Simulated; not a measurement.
# In: electron–phonon coupling, part 2 of 4

The task, for In: relax the cell, tighten the relaxation for response calculations and compute electron–phonon coupling and what follows from it.

DFT PBE, scalar-relativistic, plane waves, PAW. The steps go on from the part before.

### Step 3. Full relaxation

input.yaml

```yaml
crystal:
  lattice:
    - [-1.62547, 1.62547, 2.4737]
    - [1.62547, -1.62547, 2.4737]
    - [1.62547, 1.62547, -2.4737]
  atoms:
    - { symbol: In, position: [0.0, 0.0, 0.0] }
basis:
  ecutwfc: 420
kpoints:
  mp_grid: { grid: [18, 18, 18] }
hamiltonian:
  xc: pbe
scf:
  occupations: { method: gaussian, width: 0.1 }
output:
  forces: true
  stress: true
  eigenvalues: true
  write_density: true
  write_potential: true
  elf: true
  volumetric_format: npy
relax:
  adjacent_minimum: "off"
  f_tol: 0.005
  max_steps: 80
  cell: { stress_tol: 0.05 }
```

On the command line:

```
$ dft run input.yaml --threads 2 --pin off --max-ram 5120MiB --backend cpu --events-out ev --progress --plain --runs-dir out
```

Log:

```text
Warning: RAYON_NUM_THREADS=2 ignored (pool sized by the plan → 2); use --threads N
Engine: dft, aarch64-unknown-linux-gnu
Pseudopotentials: kind: paw
Pseudopotential: In, paw, valence charge 13, recommended cutoff 420 eV (normal), In.paw
Functional definition: PBE
  parameter kappa = 0.804
  parameter beta = 0.06672455060314922
  exchange = pbe_x(kappa = kappa, mu = beta*pi^2/3)
  correlation = pbe_c(beta = beta)
Crystal: 1 atoms, lattice volume = 26.144 Å³
Basis set: ecut = 420 eV, 533 PW (Γ), exchange–correlation on 48×48×48 points (8 copies of the dense FFT grid, shifted against one another)
Bands: 11, of which v1, the nominal top of the filled ones, is band 7 counted from 1 (6 counted from 0)
Symmetry: 16 space group operations
Space group: I4/mmm (ITA 139), of the structure as read, at distance tolerance 3.0e-5 Å
k-points: 480 of 5832
Non-local potential: In, projectors of the file, l = 0: 2, l = 1: 2, l = 2: 2, l = 3: 2
PAW form: soft (Blöchl's): semilocal exchange-correlation on the pseudo side does not see the compensation charge
PAW one-centre angular grid: In, 590 points (default); XC on 64 Gauss nodes
Initial density: superposition of atomic densities (neutral atoms: chi_scale 0, normalization atom), corrected by the library's trained network
Initial wavefunctions: pseudopotential atomic-orbital guess
Functional: x = pbe(κ = 0.804, μ = 0.2195149727645171), c = pbe(β = 0.06672455060314922)
SCF iter   1: F=—  HF=-5597.837962 eV  |F-HF|=—  |Δ(HF+E_count)|=         —  Δρ=1.01e-3  dr2=1.94e-4  ethr=1.77e-3  ⟨swp⟩=4.9  Hψ=31078  notcnv=0
preconditioner: auto → none  [metal: Δε(μ)=0.010 eV  Ē_g=19.727 eV  σ=0.100 eV  W_gap=0.06  n_scr=8 (ndim 8)  ℏωp=26.2 eV  f_vac=0.000  D(μ)=0.53/eV (n_scr^D=0)  sad-step TF]
SCF iter   2: F=—  HF=-5597.837542 eV  |F-HF|=—  |Δ(HF+E_count)|=   4.20e-4  Δρ=5.78e-4  dr2=9.15e-5  ethr=1.49e-6  ⟨swp⟩=2.1  Hψ=11631  notcnv=0
SCF iter   3: F=—  HF=-5597.837575 eV  |F-HF|=—  |Δ(HF+E_count)|=   3.22e-5  Δρ=4.73e-4  dr2=3.86e-5  ethr=7.04e-7  ⟨swp⟩=2.0  Hψ=8175  notcnv=0
SCF iter   4: F=—  HF=-5597.837554 eV  |F-HF|=—  |Δ(HF+E_count)|=   2.04e-5  Δρ=1.38e-4  dr2=3.06e-6  ethr=2.97e-7  ⟨swp⟩=2.3  Hψ=8057  notcnv=0
SCF iter   5: F=—  HF=-5597.837554 eV  |F-HF|=—  |Δ(HF+E_count)|=   4.98e-7  Δρ=1.26e-4  dr2=2.46e-6  ethr=2.36e-8  ⟨swp⟩=2.0  Hψ=8178  notcnv=0
SCF iter   6: F=—  HF=-5597.837553 eV  |F-HF|=—  |Δ(HF+E_count)|=   1.15e-6  Δρ=6.24e-5  dr2=5.89e-7  ethr=1.89e-8  ⟨swp⟩=2.0  Hψ=7555  notcnv=0
SCF iter   7: F=-5597.837552 eV  HF=-5597.837552 eV  |F-HF|=4.03e-8  |Δ(HF+E_count)|=   3.57e-7  Δρ=1.43e-5  dr2=3.12e-8  ethr=7.69e-10  ⟨swp⟩=7.8  Hψ=30927  notcnv=0
SCF 1 converged in 7 iterations: F = -5597.837552 eV  dr2 = 3.12e-8
relax step   1: F+E_penalty+E_count = -5597.83755221 eV  Δ(F+E_penalty+E_count) = +0.000e0 eV  max|allowed force component| = 0.000e0 eV/Å  Δτ_max = 0.0000 Å  P = +2.005 GPa  Ω = 26.144 Å³  (7 SCF iters, dr2 threshold 1.00e-7 eV, accepted)
Crystal: 1 atoms, lattice volume = 27.297 Å³
Basis set: ecut = 420 eV, 549 PW (Γ), exchange–correlation on 48×48×48 points (8 copies of the dense FFT grid, shifted against one another)
Initial density: handed on by an earlier stage of this run
Initial wavefunctions: those handed on with the density
iter 1 solved again at ethr=1.78e-6 eV; its pass at ethr=3.10e-3 eV (dr2=2.32e-4 eV) is discarded
SCF iter   1: F=—  HF=-5597.845308 eV  |F-HF|=—  |Δ(HF+E_count)|=         —  Δρ=8.83e-4  dr2=2.65e-4  ethr=1.78e-6  ⟨swp⟩=2.3  Hψ=47155  notcnv=0
preconditioner: auto → none  [metal: Δε(μ)=0.029 eV  Ē_g=19.507 eV  σ=0.100 eV  W_gap=0.16  n_scr=8 (ndim 8)  ℏωp=25.6 eV  f_vac=0.000  D(μ)=0.52/eV (n_scr^D=0)]
SCF iter   2: F=—  HF=-5597.845238 eV  |F-HF|=—  |Δ(HF+E_count)|=   6.96e-5  Δρ=5.17e-4  dr2=3.90e-5  ethr=1.78e-6  ⟨swp⟩=2.7  Hψ=9043  notcnv=0
SCF iter   3: F=—  HF=-5597.845238 eV  |F-HF|=—  |Δ(HF+E_count)|=   7.63e-8  Δρ=1.23e-4  dr2=3.30e-6  ethr=3.00e-7  ⟨swp⟩=1.0  Hψ=5280  notcnv=0
SCF iter   4: F=-5597.845239 eV  HF=-5597.845239 eV  |F-HF|=3.87e-9  |Δ(HF+E_count)|=   2.06e-7  Δρ=7.93e-6  dr2=1.29e-8  ethr=7.69e-10  ⟨swp⟩=7.4  Hψ=38803  notcnv=0
SCF 2 converged in 4 iterations: F = -5597.845239 eV  dr2 = 1.29e-8
relax step   2: F+E_penalty+E_count = -5597.84523864 eV  Δ(F+E_penalty+E_count) = -7.686e-3 eV  max|allowed force component| = 0.000e0 eV/Å  Δτ_max = 0.0000 Å  P = +0.288 GPa  Ω = 27.297 Å³  energy of the carried Pulay correction = -3.065e-4 eV  (4 SCF iters, dr2 threshold 1.00e-7 eV, accepted)
Crystal: 1 atoms, lattice volume = 27.504 Å³
iter 1 solved again at ethr=3.89e-8 eV; its pass at ethr=3.10e-3 eV (dr2=5.06e-6 eV) is discarded
SCF iter   1: F=—  HF=-5597.845412 eV  |F-HF|=—  |Δ(HF+E_count)|=         —  Δρ=1.55e-4  dr2=8.04e-6  ethr=3.89e-8  ⟨swp⟩=3.0  Hψ=45518  notcnv=0
preconditioner: auto → none  [metal: Δε(μ)=0.042 eV  Ē_g=19.448 eV  σ=0.100 eV  W_gap=0.22  n_scr=8 (ndim 8)  ℏωp=25.5 eV  f_vac=0.000  D(μ)=0.51/eV (n_scr^D=0)]
SCF iter   2: F=—  HF=-5597.845410 eV  |F-HF|=—  |Δ(HF+E_count)|=   1.79e-6  Δρ=9.19e-5  dr2=1.24e-6  ethr=3.89e-8  ⟨swp⟩=2.0  Hψ=8216  notcnv=0
SCF iter   3: F=—  HF=-5597.845410 eV  |F-HF|=—  |Δ(HF+E_count)|=   8.81e-8  Δρ=2.15e-5  dr2=1.02e-7  ethr=9.56e-9  ⟨swp⟩=1.0  Hψ=5280  notcnv=0
SCF iter   4: F=-5597.845410 eV  HF=-5597.845410 eV  |F-HF|=1.81e-10  |Δ(HF+E_count)|=   1.20e-8  Δρ=1.50e-6  dr2=4.16e-10  ethr=7.69e-10  ⟨swp⟩=8.2  Hψ=31067  notcnv=0
SCF 3 converged in 4 iterations: F = -5597.845410 eV  dr2 = 4.16e-10
relax step   3: F+E_penalty+E_count = -5597.84541004 eV  Δ(F+E_penalty+E_count) = -1.714e-4 eV  max|allowed force component| = 0.000e0 eV/Å  Δτ_max = 0.0000 Å  P = +0.026 GPa  Ω = 27.504 Å³  energy of the carried Pulay correction = -3.590e-4 eV  (4 SCF iters, dr2 threshold 1.00e-7 eV, accepted)
Crystal: 1 atoms, lattice volume = 27.545 Å³
iter 1 solved again at ethr=1.48e-8 eV; its pass at ethr=3.10e-3 eV (dr2=1.93e-6 eV) is discarded
SCF iter   1: F=—  HF=-5597.845434 eV  |F-HF|=—  |Δ(HF+E_count)|=         —  Δρ=4.78e-5  dr2=6.81e-7  ethr=1.48e-8  ⟨swp⟩=3.0  Hψ=45261  notcnv=0
preconditioner: auto → none  [metal: Δε(μ)=0.038 eV  Ē_g=19.436 eV  σ=0.100 eV  W_gap=0.21  n_scr=8 (ndim 8)  ℏωp=25.5 eV  f_vac=0.000  D(μ)=0.50/eV (n_scr^D=0)]
SCF iter   2: F=—  HF=-5597.845434 eV  |F-HF|=—  |Δ(HF+E_count)|=   6.79e-8  Δρ=2.69e-5  dr2=1.26e-7  ethr=5.24e-9  ⟨swp⟩=2.0  Hψ=8407  notcnv=0
SCF iter   3: F=-5597.845434 eV  HF=-5597.845434 eV  |F-HF|=1.48e-9  |Δ(HF+E_count)|=   2.58e-8  Δρ=5.46e-6  dr2=8.09e-9  ethr=9.63e-11  ⟨swp⟩=6.4  Hψ=28091  notcnv=0
SCF 4 converged in 3 iterations: F = -5597.845434 eV  dr2 = 8.09e-9
relax step   4: F+E_penalty+E_count = -5597.84543439 eV  Δ(F+E_penalty+E_count) = -2.434e-5 eV  max|allowed force component| = 0.000e0 eV/Å  Δτ_max = 0.0000 Å  P = -0.023 GPa  Ω = 27.545 Å³  energy of the carried Pulay correction = -3.696e-4 eV  (3 SCF iters, dr2 threshold 1.25e-8 eV, accepted)
Crystal: 1 atoms, lattice volume = 27.529 Å³
Basis set: ecut = 420 eV, 541 PW (Γ), exchange–correlation on 48×48×48 points (8 copies of the dense FFT grid, shifted against one another)
iter 1 solved again at ethr=1.06e-7 eV; its pass at ethr=3.10e-3 eV (dr2=1.37e-5 eV) is discarded
SCF iter   1: F=—  HF=-5597.845693 eV  |F-HF|=—  |Δ(HF+E_count)|=         —  Δρ=2.22e-4  dr2=1.26e-5  ethr=1.06e-7  ⟨swp⟩=2.2  Hψ=47204  notcnv=0
preconditioner: auto → none  [metal: Δε(μ)=0.021 eV  Ē_g=19.435 eV  σ=0.100 eV  W_gap=0.12  n_scr=8 (ndim 8)  ℏωp=25.5 eV  f_vac=0.000  D(μ)=0.47/eV (n_scr^D=0)]
SCF iter   2: F=—  HF=-5597.845695 eV  |F-HF|=—  |Δ(HF+E_count)|=   2.18e-6  Δρ=1.12e-4  dr2=3.02e-6  ethr=9.71e-8  ⟨swp⟩=1.0  Hψ=5280  notcnv=0
SCF iter   3: F=-5597.845696 eV  HF=-5597.845696 eV  |F-HF|=1.23e-8  |Δ(HF+E_count)|=   1.05e-6  Δρ=1.03e-5  dr2=2.10e-8  ethr=2.74e-10  ⟨swp⟩=7.5  Hψ=35061  notcnv=0
SCF 5 converged in 3 iterations: F = -5597.845696 eV  dr2 = 2.10e-8
relax step   5: F+E_penalty+E_count = -5597.84569580 eV  Δ(F+E_penalty+E_count) = -2.614e-4 eV  max|allowed force component| = 0.000e0 eV/Å  Δτ_max = 0.0000 Å  P = -0.002 GPa  Ω = 27.529 Å³  energy of the carried Pulay correction = -3.664e-4 eV  (3 SCF iters, dr2 threshold 3.56e-8 eV, accepted)
Crystal: 1 atoms, lattice volume = 27.395 Å³
Basis set: ecut = 420 eV, 535 PW (Γ), exchange–correlation on 48×48×48 points (8 copies of the dense FFT grid, shifted against one another)
iter 1 solved again at ethr=2.32e-6 eV; its pass at ethr=3.10e-3 eV (dr2=3.01e-4 eV) is discarded
SCF iter   1: F=—  HF=-5597.847486 eV  |F-HF|=—  |Δ(HF+E_count)|=         —  Δρ=1.15e-3  dr2=3.24e-4  ethr=2.32e-6  ⟨swp⟩=2.1  Hψ=48726  notcnv=0
preconditioner: auto → none  [metal: Δε(μ)=0.002 eV  Ē_g=19.460 eV  σ=0.100 eV  W_gap=0.01  n_scr=8 (ndim 8)  ℏωp=25.6 eV  f_vac=0.000  D(μ)=0.42/eV (n_scr^D=0)]
SCF iter   2: F=—  HF=-5597.847537 eV  |F-HF|=—  |Δ(HF+E_count)|=   5.15e-5  Δρ=5.83e-4  dr2=7.88e-5  ethr=2.32e-6  ⟨swp⟩=1.0  Hψ=5280  notcnv=0
SCF iter   3: F=—  HF=-5597.847564 eV  |F-HF|=—  |Δ(HF+E_count)|=   2.70e-5  Δρ=4.95e-5  dr2=4.57e-7  ethr=6.06e-7  ⟨swp⟩=1.6  Hψ=5747  notcnv=0
SCF iter   4: F=—  HF=-5597.847563 eV  |F-HF|=—  |Δ(HF+E_count)|=   5.22e-7  Δρ=1.46e-5  dr2=4.42e-8  ethr=2.75e-10  ⟨swp⟩=9.5  Hψ=37798  notcnv=0
SCF iter   5: F=-5597.847563 eV  HF=-5597.847563 eV  |F-HF|=2.73e-9  |Δ(HF+E_count)|=   1.14e-8  Δρ=4.34e-6  dr2=3.57e-9  ethr=2.75e-10  ⟨swp⟩=6.9  Hψ=23705  notcnv=0
SCF 6 converged in 5 iterations: F = -5597.847563 eV  dr2 = 3.57e-9
relax step   6: F+E_penalty+E_count = -5597.84756348 eV  Δ(F+E_penalty+E_count) = -1.868e-3 eV  max|allowed force component| = 0.000e0 eV/Å  Δτ_max = 0.0000 Å  P = +0.127 GPa  Ω = 27.395 Å³  energy of the carried Pulay correction = -3.356e-4 eV  (5 SCF iters, dr2 threshold 3.58e-8 eV, accepted)
Crystal: 1 atoms, lattice volume = 27.552 Å³
iter 1 solved again at ethr=7.55e-7 eV; its pass at ethr=3.10e-3 eV (dr2=9.82e-5 eV) is discarded
SCF iter   1: F=—  HF=-5597.847015 eV  |F-HF|=—  |Δ(HF+E_count)|=         —  Δρ=6.55e-4  dr2=1.10e-4  ethr=7.55e-7  ⟨swp⟩=2.2  Hψ=48082  notcnv=0
preconditioner: auto → none  [metal: Δε(μ)=0.028 eV  Ē_g=19.432 eV  σ=0.100 eV  W_gap=0.16  n_scr=8 (ndim 8)  ℏωp=25.5 eV  f_vac=0.000  D(μ)=0.46/eV (n_scr^D=0)]
SCF iter   2: F=—  HF=-5597.847024 eV  |F-HF|=—  |Δ(HF+E_count)|=   9.45e-6  Δρ=3.28e-4  dr2=2.51e-5  ethr=7.55e-7  ⟨swp⟩=1.0  Hψ=5280  notcnv=0
SCF iter   3: F=—  HF=-5597.847031 eV  |F-HF|=—  |Δ(HF+E_count)|=   6.81e-6  Δρ=6.31e-5  dr2=8.47e-7  ethr=1.93e-7  ⟨swp⟩=2.0  Hψ=8058  notcnv=0
SCF iter   4: F=-5597.847031 eV  HF=-5597.847031 eV  |F-HF|=5.37e-9  |Δ(HF+E_count)|=   3.60e-7  Δρ=9.08e-6  dr2=1.23e-8  ethr=7.69e-10  ⟨swp⟩=9.1  Hψ=35795  notcnv=0
SCF 7 converged in 4 iterations: F = -5597.847031 eV  dr2 = 1.23e-8
  Residual-converged pass: ⟨swp⟩=1.0  Hψ=7201  notcnv=0  max |occ|·‖R‖ = 7.1e-9 eV (tolerance 1.0e-8 eV)  dr2=1.23e-8  dr2_onsite=9.70e-10  max |Δocc| = 1.6e-9
relax step   7: F+E_penalty+E_count = -5597.84703052 eV  Δ(F+E_penalty+E_count) = +5.330e-4 eV  max|allowed force component| = 0.000e0 eV/Å  Δτ_max = 0.0000 Å  P = -0.078 GPa  Ω = 27.552 Å³  energy of the carried Pulay correction = -3.735e-4 eV  (4 SCF iters, dr2 threshold 1.00e-7 eV, rejected (line search))
Crystal: 1 atoms, lattice volume = 27.480 Å³
iter 1 solved again at ethr=5.01e-7 eV; its pass at ethr=3.10e-3 eV (dr2=6.51e-5 eV) is discarded
SCF iter   1: F=—  HF=-5597.847702 eV  |F-HF|=—  |Δ(HF+E_count)|=         —  Δρ=5.24e-4  dr2=6.89e-5  ethr=5.01e-7  ⟨swp⟩=2.1  Hψ=48047  notcnv=0
preconditioner: auto → none  [metal: Δε(μ)=0.010 eV  Ē_g=19.444 eV  σ=0.100 eV  W_gap=0.05  n_scr=8 (ndim 8)  ℏωp=25.5 eV  f_vac=0.000  D(μ)=0.45/eV (n_scr^D=0)]
SCF iter   2: F=—  HF=-5597.847709 eV  |F-HF|=—  |Δ(HF+E_count)|=   6.90e-6  Δρ=2.61e-4  dr2=1.62e-5  ethr=5.01e-7  ⟨swp⟩=1.0  Hψ=5280  notcnv=0
SCF iter   3: F=—  HF=-5597.847714 eV  |F-HF|=—  |Δ(HF+E_count)|=   4.67e-6  Δρ=2.50e-5  dr2=1.20e-7  ethr=1.24e-7  ⟨swp⟩=1.8  Hψ=6193  notcnv=0
SCF iter   4: F=—  HF=-5597.847714 eV  |F-HF|=—  |Δ(HF+E_count)|=   2.79e-7  Δρ=7.12e-6  dr2=9.62e-9  ethr=9.22e-10  ⟨swp⟩=2.0  Hψ=8338  notcnv=0
SCF iter   5: F=—  HF=-5597.847714 eV  |F-HF|=—  |Δ(HF+E_count)|=  5.08e-10  Δρ=1.76e-6  dr2=5.61e-10  ethr=7.40e-11  ⟨swp⟩=2.4  Hψ=8475  notcnv=0
SCF iter   6: F=-5597.847714 eV  HF=-5597.847714 eV  |F-HF|=2.73e-12  |Δ(HF+E_count)|=  6.64e-11  Δρ=1.98e-7  dr2=6.63e-12  ethr=1.00e-12  ⟨swp⟩=4.3  Hψ=24530  notcnv=0
SCF 8 converged in 6 iterations: F = -5597.847714 eV  dr2 = 6.63e-12
relax step   8: F+E_penalty+E_count = -5597.84771424 eV  Δ(F+E_penalty+E_count) = -1.508e-4 eV  max|allowed force component| = 0.000e0 eV/Å  Δτ_max = 0.0000 Å  P = +0.014 GPa  Ω = 27.480 Å³  energy of the carried Pulay correction = -3.570e-4 eV  (6 SCF iters, accepted)
Crystal: 1 atoms, lattice volume = 27.495 Å³
iter 1 solved again at ethr=1.03e-7 eV; its pass at ethr=3.10e-3 eV (dr2=1.33e-5 eV) is discarded
SCF iter   1: F=—  HF=-5597.847753 eV  |F-HF|=—  |Δ(HF+E_count)|=         —  Δρ=1.05e-4  dr2=2.77e-6  ethr=1.03e-7  ⟨swp⟩=3.0  Hψ=45329  notcnv=0
preconditioner: auto → none  [metal: Δε(μ)=0.007 eV  Ē_g=19.442 eV  σ=0.100 eV  W_gap=0.04  n_scr=8 (ndim 8)  ℏωp=25.5 eV  f_vac=0.000  D(μ)=0.47/eV (n_scr^D=0)]
SCF iter   2: F=—  HF=-5597.847753 eV  |F-HF|=—  |Δ(HF+E_count)|=   4.65e-7  Δρ=5.26e-5  dr2=6.52e-7  ethr=2.13e-8  ⟨swp⟩=1.0  Hψ=5280  notcnv=0
SCF iter   3: F=-5597.847753 eV  HF=-5597.847753 eV  |F-HF|=6.68e-9  |Δ(HF+E_count)|=   1.95e-7  Δρ=6.62e-6  dr2=8.62e-9  ethr=1.17e-10  ⟨swp⟩=7.3  Hψ=36091  notcnv=0
SCF 9 converged in 3 iterations: F = -5597.847753 eV  dr2 = 8.62e-9
relax step   9: F+E_penalty+E_count = -5597.84775349 eV  Δ(F+E_penalty+E_count) = -3.924e-5 eV  max|allowed force component| = 0.000e0 eV/Å  Δτ_max = 0.0000 Å  P = -0.006 GPa  Ω = 27.495 Å³  energy of the carried Pulay correction = -3.604e-4 eV  (3 SCF iters, dr2 threshold 1.52e-8 eV, accepted)
Initial wavefunctions: pseudopotential atomic-orbital guess (no wavefunctions were taken with the density)
iter 1 solved again at ethr=5.47e-8 eV; its pass at ethr=3.10e-3 eV (dr2=7.12e-6 eV) is discarded
SCF iter   1: F=—  HF=-5597.848031 eV  |F-HF|=—  |Δ(HF+E_count)|=         —  Δρ=1.09e-4  dr2=5.66e-7  ethr=5.47e-8  ⟨swp⟩=3.6  Hψ=47048  notcnv=0
SCF iter   2: F=—  HF=-5597.848032 eV  |F-HF|=—  |Δ(HF+E_count)|=   1.44e-6  Δρ=5.02e-5  dr2=1.20e-7  ethr=4.35e-9  ⟨swp⟩=2.0  Hψ=7665  notcnv=0
SCF iter   3: F=—  HF=-5597.848032 eV  |F-HF|=—  |Δ(HF+E_count)|=   2.25e-7  Δρ=1.01e-5  dr2=5.89e-9  ethr=9.19e-10  ⟨swp⟩=2.9  Hψ=7989  notcnv=0
SCF iter   4: F=—  HF=-5597.848032 eV  |F-HF|=—  |Δ(HF+E_count)|=   9.38e-9  Δρ=1.37e-6  dr2=1.63e-10  ethr=4.53e-11  ⟨swp⟩=2.0  Hψ=8398  notcnv=0
SCF iter   5: F=-5597.848032 eV  HF=-5597.848032 eV  |F-HF|=2.73e-12  |Δ(HF+E_count)|=  2.80e-10  Δρ=6.14e-8  dr2=4.84e-13  ethr=1.00e-12  ⟨swp⟩=4.1  Hψ=23025  notcnv=0
SCF 10 converged in 5 iterations: F = -5597.848032 eV  dr2 = 4.84e-13
relax step  10: F+E_penalty+E_count = -5597.84803218 eV  Δ(F+E_penalty+E_count) = -2.787e-4 eV  max|allowed force component| = 0.000e0 eV/Å  Δτ_max = 0.0000 Å  P = -0.019 GPa  Ω = 27.495 Å³  stress off target by 2.84e-2 GPa  SCF on the basis re-selected at this cell (its energy is not comparable with the rows above)  (5 SCF iters)
basis re-selected at this cell: Δ(F+E_penalty+E_count) = -2.787e-4 eV, ΔP = -0.013 GPa vs the last step (what re-selecting the basis moved, of the pressure what is left beyond the Pulay correction that the steps carried, after the strain that the cell walked since its last selection, with what the two solves' SCF thresholds leave and, on support functions, any second-order correction that the steps lacked; it is no measure of the basis error at this ecutwfc). This SCF's stress stands 2.84e-2 GPa from its target on what of the cell is left free (relax.cell.stress_tol is 5.00e-2 GPa) and its largest allowed force component is 0.00e0 eV/Å (relax.f_tol is 5.00e-3 eV/Å): within both
SCF converged after 5 iterations
Free energy (F): -5597.848032 eV
Harris-Foulkes:  -5597.848032 eV  (|F-HF|=2.73e-12)
Internal energy: -5597.845693 eV  (E = F + TS)
E sigma→0 (E₀):  -5597.846863 eV
Entropy (-TS):   -0.002339 eV (-2.339 meV/atom)
Fermi energy:    9.575379 eV
--- Per-component energies (eV) ---
  E_band       = -31.559110
  E_kinetic    = 240.829172
  E_local      = -1105.046670  (includes V_loc(G=0)·N_el)
  E_nonlocal   = 366.032286
  E_hartree    = 432.531403
  E_xc         = -215.810496
  E_vxc        = -99.706214  (∫ρ·V_xc dr)
  E_paw        = -4151.997650  (= ΣΔE_a)
  E_vpaw       = -298.730505  (= ΣTr[D̂ρ^β])
  E_aug_tail   = 0.000025  (compensation charges beyond the density's cutoff)
  E_ewald      = -1164.383762
  E_smearing   = -0.002339  (= −TS)
  E_closure    = 0.000000  (closes the sum)
  Σ components = -5597.848032   (vs F -5597.848032, Δ=0.00e0)
--- Forces (eV/Å), atoms counted from 1 ---
  atom   1  In     0.00000000    -0.00000000    -0.00000000
  max |Σ_I F_I| component: 1.97e-31 eV/Å
--- Stress (GPa, compression-positive) ---
       -0.028368      -0.000000      -0.000000
       -0.000000      -0.028368       0.000000
       -0.000000       0.000000      -0.000964
  P = ⅓ Tr σ = -0.0192 GPa (-0.192 kbar)
--- Band table (eV; the first three rows and the last of 480) ---
  k-point 0: bands = ["-5.0117", "-5.0117", "-5.0094", "-4.8631", "-4.8605", "0.3690", "19.7030", "19.7079", "19.7079", "20.9800", "23.1451"]
  k-point 1: bands = ["-5.0174", "-5.0027", "-5.0005", "-4.8683", "-4.8573", "0.4554", "19.1627", "19.1679", "19.3775", "20.5380", "23.7387"]
  k-point 2: bands = ["-5.0336", "-4.9764", "-4.9746", "-4.8856", "-4.8465", "0.7156", "18.1100", "18.1160", "18.5914", "19.7686", "22.7727"]
  k-point 479: bands = ["-5.1969", "-5.1140", "-4.7357", "-4.6897", "-4.6897", "7.4152", "7.5335", "13.4897", "13.4897", "16.6715", "16.9566"]
--- Relaxed structure (9 steps of the walk, 8 accepted, 1 SCFs on fresh bases) ---
  F+E_penalty+E_count = -5597.84803218 eV   max|allowed force component| = 0.000e0 eV/Å   (the final SCF, on the basis selected at the relaxed cell)
  cell:  # Å, volume = 27.4951 Å³
    - [-1.695097223445294, 1.695097223445294, 2.392250411825207]
    - [1.695097223445294, -1.695097223445294, 2.392250411825207]
    - [1.695097223445294, 1.695097223445294, -2.392250411825207]
  atoms:
    - { symbol: In, position: [0.0, 0.0, 0.0] }
```

It took 47 s on 2 threads of Arm Neoverse V1, shared host; peak memory 0.44 GiB.

Step by step:

| step | E - E(step 1) (eV/cell) | largest force component (eV/Å) | pressure (GPa) | volume (Å³) |
| --- | --- | --- | --- | --- |
| 1 | 0.0000 | 0.0000 | 2.00 | 26.14 |
| 2 | -0.0077 | 0.0000 | 0.29 | 27.30 |
| 3 | -0.0079 | 0.0000 | 0.03 | 27.50 |
| 4 | -0.0079 | 0.0000 | -0.02 | 27.54 |
| 5 | -0.0081 | 0.0000 | 0.00 | 27.53 |
| 6 | -0.0100 | 0.0000 | 0.13 | 27.39 |
| 7 | -0.0095 | 0.0000 | -0.08 | 27.55 |
| 8 | -0.0102 | 0.0000 | 0.01 | 27.48 |
| 9 | -0.0102 | 0.0000 | -0.01 | 27.50 |
| 10 | -0.0105 | 0.0000 | -0.02 | 27.50 |

Step 1 is the start. Step 10 repeats the geometry before it on a plane-wave basis chosen anew for that cell, so its energy need not be comparable with the rows above. Step 7 was tried and not accepted.

Lengths and angles in the start's conventional setting:

|  | before | after | change |
| --- | --- | --- | --- |
| a (Å) | 3.251 | 3.390 | +4.3 % |
| b (Å) | 3.251 | 3.390 | +4.3 % |
| c (Å) | 4.947 | 4.785 | -3.3 % |
| volume (Å³/atom) | 26.14 | 27.50 | +5.2 % |
| shortest distance (Å) | 3.251 | 3.387 | +4.2 % |
| space group (0.01 Å) | I4/mmm | I4/mmm | same |

The run keeps the 16 symmetry operations of the start, so it could not have lowered the symmetry.

Axes a, b and c in the maps are those of this run's conventional cell (a, b, c = 3.390, 3.390, 4.785 Å).

Density in a lattice plane of the grid's cell (edges 3.39 and 4.78 Å, at 0.000 of the third edge), which holds In.

Ten even steps from '0' (0.05 e/Å³) to '9' (12.95 e/Å³):
```
764200000000000246
432100000000000123
110000000000000001
000000000000000000
000000000000000000
000000000000000000
000000000000000000
000000000000000000
000000000000000000
000000000000000000
000000000000000000
000000000000000000
000000000000000000
000000000000000000
000000000000000000
000000000000000000
110000000000000001
432100000000000123
764200000000000246
985210000000001258
```
Columns run along the first of these edges and rows up along the second, over one cell in 18 and 20 even steps from the bottom left corner. Atoms in the plane (fractional): In at (0.00, 0.00).

ELF in the same plane.

Values, 12 rows by 8 columns:
```
0.02 0.13 0.28 0.27 0.26 0.27 0.28 0.13
0.28 0.29 0.25 0.28 0.25 0.28 0.25 0.29
0.25 0.26 0.28 0.25 0.24 0.25 0.28 0.25
0.23 0.22 0.23 0.24 0.25 0.24 0.23 0.22
0.12 0.14 0.20 0.24 0.26 0.24 0.20 0.14
0.09 0.12 0.19 0.25 0.26 0.25 0.19 0.12
0.12 0.14 0.20 0.24 0.26 0.24 0.20 0.14
0.23 0.22 0.23 0.24 0.25 0.24 0.23 0.22
0.25 0.25 0.28 0.25 0.24 0.25 0.28 0.26
0.28 0.29 0.25 0.28 0.25 0.28 0.25 0.29
0.02 0.13 0.28 0.27 0.26 0.27 0.28 0.13
0.00 0.04 0.28 0.26 0.26 0.26 0.28 0.04
```
Columns run along the first of these edges and rows up along the second, over one cell in 8 and 12 even steps from the bottom left corner. Atoms in the plane (fractional): In at (0.00, 0.00).

Both are smooth fields of the valence electrons: close to the nuclei they are not physical.

(Part 2 of 4 ends here.)
